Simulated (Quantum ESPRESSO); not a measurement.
# TaF3 (Pm-3m) in Quantum ESPRESSO: further runs, part 3 of 3

Quantum ESPRESSO 7.5. The steps go on from the part before.

### Step 10. Single point, r2SCAN, 15.73 Å³/atom

Contents of pw.in:

```
&CONTROL
  calculation = 'scf'
  prefix = 'pwscf'
  outdir = './tmp'
  pseudo_dir = './pseudo'
  tprnfor = .true.
  tstress = .true.
  disk_io = 'nowf'
/
&SYSTEM
  ibrav = 0
  nat = 4
  ntyp = 2
  ecutwfc = 88
  nbnd = 33
  input_dft = 'r2scan'
  occupations = 'smearing'
  smearing = 'fd'
  degauss = 0.00367493
  nosym = .true.
  nr1 = 48
  nr2 = 48
  nr3 = 48
/
&ELECTRONS
  conv_thr = 1d-08
  electron_maxstep = 120
  mixing_beta = 0.5
/
ATOMIC_SPECIES
Ta   180.9479 Ta_ONCV_PBE-1.2.upf
F     18.9984 F_ONCV_PBE-1.2.upf
CELL_PARAMETERS angstrom
   3.9777135428    0.0000000000    0.0000000000
   0.0000000000    3.9777135428    0.0000000000
   0.0000000000    0.0000000000    3.9777135428
ATOMIC_POSITIONS crystal
Ta     0.0000000000    0.0000000000    0.0000000000
F      0.0000000000    0.0000000000    0.5000000000
F      0.0000000000    0.5000000000    0.0000000000
F      0.5000000000    0.0000000000    0.0000000000
K_POINTS automatic
5 5 5 0 0 0
```

On the command line:

```console
> OMP_NUM_THREADS=1 mpirun -n 2 pw.x -nk 2 -in pw.in > pw.out
```

It took 5 min on 2 MPI ranks of Arm Neoverse V2, shared host; peak memory 0.42 GiB.

Results (log left out):

```yaml
Free_energy: -8694.7357 eV
Pressure: 6.8 GPa
Band_gap_on_the_k_mesh: none (metal or under the smearing width)
```

Caveat: the k mesh is coarse; the potentials were made for another functional, which shifts forces and pressure.

### Step 11. Equation of state, r2SCAN

No new run: the results of the series are fitted here.

Results:

* Equilibrium volume: 16.58 Å³/atom (rough: see the caveat)
* Bulk modulus: 115 GPa (rough)

Energy against volume, from the lowest point:
| volume (Å³/atom) | energy (meV/atom) |
| --- | --- |
| 13.953 | 192.59 |
| 14.250 | 141.11 |
| 14.547 | 98.51 |
| 14.843 | 63.88 |
| 15.140 | 36.40 |
| 15.437 | 15.32 |
| 15.734 | 0.00 |

Caveat: the potentials were made for another functional, which shifts forces and pressure; the minimum lies near or beyond the end of the volumes run.

### Step 12. Summary

| task | level | potentials or basis | k mesh | cutoff (eV) | form of the LDA correlation | SCF threshold | symmetry | gap on the mesh (eV) | pressure (GPa) |
| --- | --- | --- | --- | --- | --- | --- | --- | --- | --- |
| band structure | LDA | GBRV 1.5 LDA | 7 × 7 × 7 | 762 | PZ81 | 8e-10 Ry | - | none | 15.9 |
| band structure | r2SCAN | SG15 PBE 1.2 | 5 × 5 × 5 | 1197 | - | 1e-08 Ry | off | none | 16.7 |
| equation of state | r2SCAN | SG15 PBE 1.2 | 5 × 5 × 5 | 1197 | - | 1e-08 Ry | off | - | - |

Alike in all rows: no spin polarisation; cell as given; smearing fermi-dirac 0.05 eV.

Caveats: so large a pressure means that the cell lies far from this level's equilibrium, or that cutoff or potentials fall short (some runs); spin-orbit coupling is left out, which moves the levels of the heavy elements (some runs); the potentials were made for another functional, which shifts forces and pressure (some runs); the minimum lies near or beyond the end of the volumes run (some runs).

Absolute energies hang on the potentials; compare differences alone.
